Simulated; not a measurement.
# AlSiGe (doublet): correlated methods under varied settings, part 2 of 2

Gaussian basis; the settings change from run to run.

## (6) MP2 on ROHF/cc-pVDZ

File in.yaml:

```yaml
crystal:
  periodic: [false, false, false]
  atoms:
    - {symbol: Ge, position_ang: [0.000000, 0.000000, 2.389300]}
    - {symbol: Al, position_ang: [0.000000, 0.000000, -0.020100]}
    - {symbol: Si, position_ang: [0.000000, 0.000000, -2.369200]}
basis:
  gaussian: {orbitals: cc-pVDZ}
magnetization: {spin_polarized: false, initial_magnetization: 1}
correlation: {method: mp2, electrons: outside_noble_gas}
accuracy: high
scf: {lower_state_search: off}
```

Run with:

```bash
$ dft run in.yaml --threads 1 --pin off --events-out ev --progress --plain --max-ram 2393MiB
```

Log:

```text
Functional definition: HF
  name "HF"
  cite "Fock, Z. Phys. 61, 126 (1930) doi:10.1007/BF01340294"
  parent pbe
  exchange = exact_x
  correlation = 0
these checks for a lower state are left out or cut short: stability, starts, cluster_reference, orbital_swaps, neighbouring_geometries, increment
1201 factors; integrals over basis functions are off by at most 4.4e-9 eV
mean field evaluation 1: about -70912.6112 eV, gradient 8.2e0 eV
mean field evaluation 2: about -70912.7189 eV, gradient 8.4e0 eV
mean field evaluation 4: about -70913.4238 eV, gradient 3.9e0 eV
mean field evaluation 8: about -70913.5844 eV, gradient 2.6e-1 eV
mean field evaluation 16: about -70914.1004 eV, gradient 1.2e0 eV
mean field -70914.16373562 eV, -2606.0474499376 hartree, gradient 2.0e-8 eV, S^2 0.750000; 0 other end points of the search recorded, 0 dependent functions left out
24 core orbitals not correlated: weight in the atoms' cores, before any rotation towards them, 1.000 or more for the frozen orbitals, at most 0.000 for the correlated occupied ones
reference -70914.16373562 eV, -2606.0474499376 hartree; 6, 5 occupied and 33, 34 virtual orbitals, 1201 factors
second order -4.98781614 eV of doubles, -0.04401386 eV of singles
Total energy: -70919.19556562 eV, -2606.2323662793 hartree
Checks for a lower state left out: stability, starts, cluster_reference, orbital_swaps, neighbouring_geometries, increment
```

Wall time 2.4 s (1 thread of Arm Neoverse V1, shared host).

## (7) CISD/cc-pVDZ

Edit in.yaml of step 6 so:

```diff
@@ -9,4 +9,4 @@
 magnetization: {spin_polarized: false, initial_magnetization: 1}
-correlation: {method: mp2, electrons: outside_noble_gas}
-accuracy: high
+correlation: {active_space: {ras: {orbitals: [5, 1, 33], electrons: 11, max_holes: 2, max_particles: 2}, fixed_orbitals: true}}
 scf: {lower_state_search: off}
+output: {forces: true}
```

The command is unchanged.

Log:

```text
Functional definition: HF
  name "HF"
  cite "Fock, Z. Phys. 61, 126 (1930) doi:10.1007/BF01340294"
  parent pbe
  exchange = exact_x
  correlation = 0
these checks for a lower state are left out or cut short: starts, cluster_reference, orbital_swaps, neighbouring_geometries, increment
696 factors; integrals over basis functions are off by at most 7.0e-4 eV
mean field evaluation 1: about -70912.6500 eV, gradient 8.2e0 eV
mean field evaluation 2: about -70912.7282 eV, gradient 8.3e0 eV
mean field evaluation 4: about -70913.4249 eV, gradient 4.0e0 eV
mean field evaluation 8: about -70913.5843 eV, gradient 2.6e-1 eV
mean field evaluation 16: about -70914.1049 eV, gradient 1.1e0 eV
mean field -70914.16370938 eV, -2606.0474489732 hartree, gradient 4.2e-6 eV, S^2 0.750000; 0 other end points of the search recorded, 0 dependent functions left out
reference -70914.16370938 eV, -2606.0474489732 hartree; 30, 29 occupied and 33, 34 virtual orbitals, 696 factors
state -70919.62501030 eV, -2606.2481480800 hartree
the calculation of the forces begins
Total energy: -70919.62501030 eV, -2606.2481480800 hartree
Atom 0 at     0.000000     0.000000     2.389300 Å, force     0.000000     0.000000     0.493099 eV/Å
Atom 1 at     0.000000     0.000000    -0.020100 Å, force    -0.000000    -0.000000     0.040304 eV/Å
Atom 2 at     0.000000     0.000000    -2.369200 Å, force     0.000000     0.000000    -0.533403 eV/Å
Dipole moment:    -0.000000     0.000000     0.043036 e Å
Checks for a lower state left out: starts, cluster_reference, orbital_swaps, neighbouring_geometries, increment
```

Run time: 11 s. Hardware: 1 thread of Arm Neoverse V1, shared host.

From the report: 35,746 determinants.

## (8) MP2 on UHF/6-31G

File in.yaml:

```yaml
crystal:
  periodic: [false, false, false]
  atoms:
    - {symbol: Ge, position_ang: [0.000000, 0.000000, 2.389300]}
    - {symbol: Al, position_ang: [0.000000, 0.000000, -0.020100]}
    - {symbol: Si, position_ang: [0.000000, 0.000000, -2.369200]}
basis:
  gaussian: {orbitals: 6-31G}
magnetization: {spin_polarized: true, initial_magnetization: 1}
hamiltonian: {pseudopotentials: {relativity: scalar}}
correlation: {method: mp2, electrons: outside_noble_gas}
output: {forces: true}
```

Launched as before.

Log:

```text
Functional definition: HF
  name "HF"
  cite "Fock, Z. Phys. 61, 126 (1930) doi:10.1007/BF01340294"
  parent pbe
  exchange = exact_x
  correlation = 0
534 factors; integrals over basis functions are off by at most 1.8e-4 eV
mean field evaluation 1: about -71401.6716 eV, gradient 6.1e0 eV
mean field evaluation 2: about -71401.7217 eV, gradient 6.2e0 eV
mean field evaluation 4: about -71402.2904 eV, gradient 3.0e0 eV
mean field evaluation 8: about -71402.4782 eV, gradient 7.0e-1 eV
mean field evaluation 16: about -71403.7037 eV, gradient 1.6e-1 eV
mean field evaluation 32: about -71403.7289 eV, gradient 3.1e-4 eV
mean field evaluation 64: about -71403.9708 eV, gradient 5.2e-5 eV
mean field evaluation 96: about -71403.4578 eV, gradient 1.1e0 eV
mean field evaluation 128: about -71403.6927 eV, gradient 3.6e-1 eV
mean field evaluation 160: about -71401.4010 eV, gradient 6.6e0 eV
mean field evaluation 192: about -71402.7723 eV, gradient 8.8e-2 eV
mean field evaluation 224: about -71402.1146 eV, gradient 3.6e0 eV
mean field evaluation 256: about -71402.4415 eV, gradient 2.4e-4 eV
mean field evaluation 288: about -71403.7278 eV, gradient 1.1e-1 eV
mean field -71404.15065050 eV, -2624.0541369342 hartree, gradient 2.9e-6 eV, S^2 2.670677; 20 other end points of the search recorded, 0 dependent functions left out
24 core orbitals not correlated: weight in the atoms' cores, before any rotation towards them, 0.999 or more for the frozen orbitals, at most 0.000 for the correlated occupied ones
reference -71404.15065050 eV, -2624.0541369342 hartree; 6, 5 occupied and 25, 26 virtual orbitals, 534 factors
second order -2.12502790 eV of doubles, -0.00000000 eV of singles
the calculation of the forces begins
Total energy: -71406.27567840 eV, -2624.1322302692 hartree
Relativity: scalar
Atom 0 at     0.000000     0.000000     2.389300 Å, force    -0.000000     0.000000     0.525399 eV/Å
Atom 1 at     0.000000     0.000000    -0.020100 Å, force     0.000000    -0.000000     0.233632 eV/Å
Atom 2 at     0.000000     0.000000    -2.369200 Å, force    -0.000000     0.000000    -0.759031 eV/Å
Dipole moment:    -0.000000     0.000000    -0.095190 e Å
```

Wall time 12 s (1 thread of Arm Neoverse V1, shared host).

From the report: ⟨S²⟩ of the determinant 2.671 (pure doublet: 0.75). The determinant of MP2 (⟨S²⟩ 2.67) is far from a pure spin state, so its energy mixes those of several spin states; that is harmless only where they are near-degenerate.

## (9) BCCD on ROHF/cc-pVDZ

File in.yaml:

```yaml
crystal:
  periodic: [false, false, false]
  atoms:
    - {symbol: Ge, position_ang: [0.000000, 0.000000, 2.389300]}
    - {symbol: Al, position_ang: [0.000000, 0.000000, -0.020100]}
    - {symbol: Si, position_ang: [0.000000, 0.000000, -2.369200]}
basis:
  gaussian: {orbitals: cc-pVDZ}
magnetization: {spin_polarized: false, initial_magnetization: 1}
correlation: {method: bccd, electrons: outside_noble_gas}
```

Same command.

Log:

```text
Functional definition: HF
  name "HF"
  cite "Fock, Z. Phys. 61, 126 (1930) doi:10.1007/BF01340294"
  parent pbe
  exchange = exact_x
  correlation = 0
696 factors; integrals over basis functions are off by at most 7.0e-4 eV
mean field evaluation 1: about -70912.6500 eV, gradient 8.2e0 eV
mean field evaluation 2: about -70912.7282 eV, gradient 8.3e0 eV
mean field evaluation 4: about -70913.4249 eV, gradient 4.0e0 eV
mean field evaluation 8: about -70913.5843 eV, gradient 2.6e-1 eV
mean field evaluation 16: about -70914.1049 eV, gradient 1.1e0 eV
mean field evaluation 32: about -70913.5870 eV, gradient 3.0e-1 eV
mean field evaluation 64: about -70913.6284 eV, gradient 5.3e-1 eV
mean field evaluation 96: about -70914.1484 eV, gradient 7.2e-3 eV
mean field evaluation 128: about -70913.7234 eV, gradient 7.3e-1 eV
mean field evaluation 160: about -70913.3302 eV, gradient 4.7e0 eV
mean field evaluation 192: about -70913.7068 eV, gradient 5.5e-2 eV
mean field evaluation 224: about -70911.4232 eV, gradient 1.5e1 eV
mean field evaluation 256: about -70914.1482 eV, gradient 8.9e-2 eV
mean field evaluation 288: about -70913.6091 eV, gradient 1.1e0 eV
mean field evaluation 320: about -70911.1737 eV, gradient 5.6e-1 eV
mean field evaluation 352: about -70911.3038 eV, gradient 6.7e0 eV
mean field evaluation 384: about -70914.1637 eV, gradient 2.8e-3 eV
mean field evaluation 416: about -70913.7070 eV, gradient 3.3e-3 eV
mean field evaluation 448: about -70910.8055 eV, gradient 2.7e-3 eV
mean field evaluation 480: about -70912.0347 eV, gradient 6.2e-2 eV
mean field evaluation 512: about -70912.7166 eV, gradient 2.2e-1 eV
mean field evaluation 544: about -70912.0521 eV, gradient 4.3e-2 eV
mean field evaluation 576: about -70911.3318 eV, gradient 3.0e-1 eV
mean field evaluation 608: about -70909.1204 eV, gradient 6.8e-2 eV
mean field evaluation 640: about -70910.9236 eV, gradient 2.2e-3 eV
mean field evaluation 672: about -70909.3817 eV, gradient 9.3e0 eV
mean field evaluation 704: about -70910.0682 eV, gradient 5.4e-3 eV
mean field evaluation 736: about -70913.5486 eV, gradient 5.9e-1 eV
mean field evaluation 768: about -70913.5216 eV, gradient 6.0e-2 eV
mean field evaluation 800: about -70912.6842 eV, gradient 9.7e0 eV
mean field evaluation 832: about -70912.0162 eV, gradient 5.3e-1 eV
mean field evaluation 864: about -70912.0480 eV, gradient 2.7e-1 eV
mean field evaluation 896: about -70913.1857 eV, gradient 7.3e0 eV
mean field evaluation 928: about -70912.7137 eV, gradient 1.8e-4 eV
mean field -70914.16370938 eV, -2606.0474489732 hartree, gradient 4.2e-6 eV, S^2 0.750000; 25 other end points of the search recorded, 0 dependent functions left out
mean field evaluation 960: about -70915.3085 eV, gradient 2.8e-1 eV
mean field evaluation 992: about -70915.3149 eV, gradient 1.8e-3 eV
mean field evaluation 1024: about -70915.5404 eV, gradient 3.2e-1 eV
mean field evaluation 1056: about -70913.6265 eV, gradient 3.0e-3 eV
mean field evaluation 1088: about -70910.6335 eV, gradient 1.4e1 eV
mean field evaluation 1120: about -70913.7608 eV, gradient 3.3e0 eV
mean field evaluation 1152: about -70915.3332 eV, gradient 8.3e-4 eV
mean field evaluation 1184: about -70913.0004 eV, gradient 5.9e0 eV
mean field evaluation 1216: about -70913.3502 eV, gradient 1.8e0 eV
mean field evaluation 1248: about -70915.0481 eV, gradient 9.1e-1 eV
mean field evaluation 1280: about -70914.1635 eV, gradient 6.2e-2 eV
mean field evaluation 1312: about -70914.1478 eV, gradient 1.3e-1 eV
mean field evaluation 1344: about -70912.0678 eV, gradient 2.3e-1 eV
determinant -70914.16370938 eV, -2606.0474489732 hartree, with singles and doubles -70920.51531982 eV, -2606.2808663516 hartree
determinant -70914.14842530 eV, -2606.0468872935 hartree, with singles and doubles -70920.53473853 eV, -2606.2815799759 hartree
determinant -70913.70700377 eV, -2606.0306653517 hartree, with singles and doubles -70919.85742182 eV, -2606.2566890460 hartree
determinant -70913.65564295 eV, -2606.0287778763 hartree, with singles and doubles -70919.84897426 eV, -2606.2563786038 hartree
determinant -70913.58344917 eV, -2606.0261248037 hartree, with singles and doubles -70920.48091015 eV, -2606.2796018193 hartree
determinant -70913.52157231 eV, -2606.0238508710 hartree, with singles and doubles -70919.88102632 eV, -2606.2575564954 hartree
determinant -70912.71366940 eV, -2605.9941609866 hartree, with singles and doubles -70919.75947383 eV, -2606.2530895237 hartree
determinant -70912.05243107 eV, -2605.9698609263 hartree, with singles and doubles -70918.36243130 eV, -2606.2017491579 hartree
determinant -70911.34028894 eV, -2605.9436901856 hartree, with singles and doubles -70918.58308274 eV, -2606.2098579487 hartree
determinant -70911.26728075 eV, -2605.9410071842 hartree, with singles and doubles -70918.61946546 eV, -2606.2111949889 hartree
determinant -70910.92364413 eV, -2605.9283787713 hartree, with singles and doubles -70917.56417351 eV, -2606.1724137249 hartree
determinant -70910.80546688 eV, -2605.9240358377 hartree, with singles and doubles -70917.49277632 eV, -2606.1697899268 hartree
determinant -70914.16370938 eV, -2606.0474489732 hartree, with singles and doubles -70920.57727476 eV, -2606.2831431535 hartree
determinant -70914.14842530 eV, -2606.0468872935 hartree, with singles and doubles -70920.60302239 eV, -2606.2840893616 hartree
determinant -70913.58344917 eV, -2606.0261248037 hartree, with singles and doubles -70920.50169678 eV, -2606.2803657142 hartree
unrestricted determinant -70915.54722371 eV, -2606.0982921871 hartree, S^2 2.7750
24 core orbitals not correlated: weight in the atoms' cores, before any rotation towards them, 1.000 or more for the frozen orbitals, at most 0.000 for the correlated occupied ones
reference -70914.14842530 eV, -2606.0468872935 hartree; 6, 5 occupied and 33, 34 virtual orbitals, 696 factors
second order -5.01886077 eV of doubles, -0.04934305 eV of singles
cycle   1  -6.34286010 eV  change    1.1e-1 eV  update   1.4e-1
cycle   2  -6.49242678 eV  change   -1.5e-1 eV  update   5.9e-2
cycle   3  -6.47922999 eV  change    1.3e-2 eV  update   3.0e-2
cycle   4  -6.48419343 eV  change   -5.0e-3 eV  update   2.8e-2
cycle   5  -6.50316591 eV  change   -1.9e-2 eV  update   2.7e-2
cycle   6  -6.58293841 eV  change   -8.0e-2 eV  update   2.6e-2
cycle   7  -6.64779704 eV  change   -6.5e-2 eV  update   2.4e-2
cycle   8  -6.63536316 eV  change    1.2e-2 eV  update   2.3e-2
cycle   9  -6.61694132 eV  change    1.8e-2 eV  update   1.6e-2
cycle  10  -6.62589822 eV  change   -9.0e-3 eV  update   1.1e-2
cycle  11  -6.61160197 eV  change    1.4e-2 eV  update   9.9e-3
cycle  12  -6.60664075 eV  change    5.0e-3 eV  update   5.2e-3
cycle  13  -6.62257192 eV  change   -1.6e-2 eV  update   3.9e-3
cycle  14  -6.62001633 eV  change    2.6e-3 eV  update   8.7e-3
cycle  15  -6.61490741 eV  change    5.1e-3 eV  update   4.5e-3
cycle  16  -6.61264005 eV  change    2.3e-3 eV  update   2.2e-3
cycle  17  -6.61266638 eV  change   -2.6e-5 eV  update   1.4e-3
cycle  18  -6.61263366 eV  change    3.3e-5 eV  update   9.6e-4
cycle  19  -6.61228442 eV  change    3.5e-4 eV  update   6.3e-4
cycle  20  -6.61221683 eV  change    6.8e-5 eV  update   3.6e-4
cycle  21  -6.61197147 eV  change    2.5e-4 eV  update   2.2e-4
cycle  22  -6.61193356 eV  change    3.8e-5 eV  update   1.3e-4
cycle  23  -6.61188800 eV  change    4.6e-5 eV  update   8.1e-5
cycle  24  -6.61188808 eV  change   -8.2e-8 eV  update   4.9e-5
cycle  25  -6.61186411 eV  change    2.4e-5 eV  update   2.9e-5
cycle  26  -6.61187015 eV  change   -6.0e-6 eV  update   1.2e-5
WARN: the results are in doubt because among natural orbitals full CI differs from the method by -0.113 eV
Total energy: -70920.76029545 eV, -2606.2898690397 hartree
In doubt: among natural orbitals full CI differs from the method by -0.113 eV
```

Run time: 60 s. Hardware: 1 thread of Arm Neoverse V1, shared host.

From the report: correlation -6.6119 eV; largest double amplitude 0.08. The program marks this result as in doubt; its last lines say why.

## (10) The runs in one table

 † marks a result that the program doubts.

| level | correlated | functions | energy (eV) | time |
| --- | --- | --- | --- | --- |
| CCSD(T) on UHF/6-31G | outside noble gas | 55 | -70908.8165 | 13 s |
| CCSD on ROHF/cc-pVDZ † | outside noble gas | 63 | -70920.6030 | 60 s |
| BCCD on ROHF/cc-pVDZ † | outside noble gas | 63 | -70920.7603 | 62 s |
| MP2 on ROHF/cc-pVDZ | valence | 63 | -70919.6700 | 2.5 s |
| MP2 on ROHF/cc-pVDZ | outside noble gas | 63 | -70919.1956 | 2.4 s |
| CISD/cc-pVDZ | outside noble gas | 63 | -70919.6250 | 11 s |
| MP2 on UHF/6-31G (relativity set) | outside noble gas | 55 | -71406.2757 | 12 s |
| BCCD on ROHF/cc-pVDZ † | outside noble gas | 63 | -70920.7603 | 60 s |

## (11) Outcome

What follows sums up all 2 parts.

| quantity | value |
| --- | --- |
| runs | 8 |
| quickest | MP2 on ROHF/cc-pVDZ, 2.4 s |
| slowest | BCCD on ROHF/cc-pVDZ †, 62 s |

What this shows: Total energies in different bases, with other cores or another treatment of relativity can't be set against each other. «valence» and «outside noble gas» are the program's key words; the logs give how many orbitals each freezes, and for Ga to Kr the 3d shell needn't follow the word's plain sense. BCCD on ROHF/cc-pVDZ † took 25 times as long as MP2 on ROHF/cc-pVDZ; the jobs differ in more than the method.
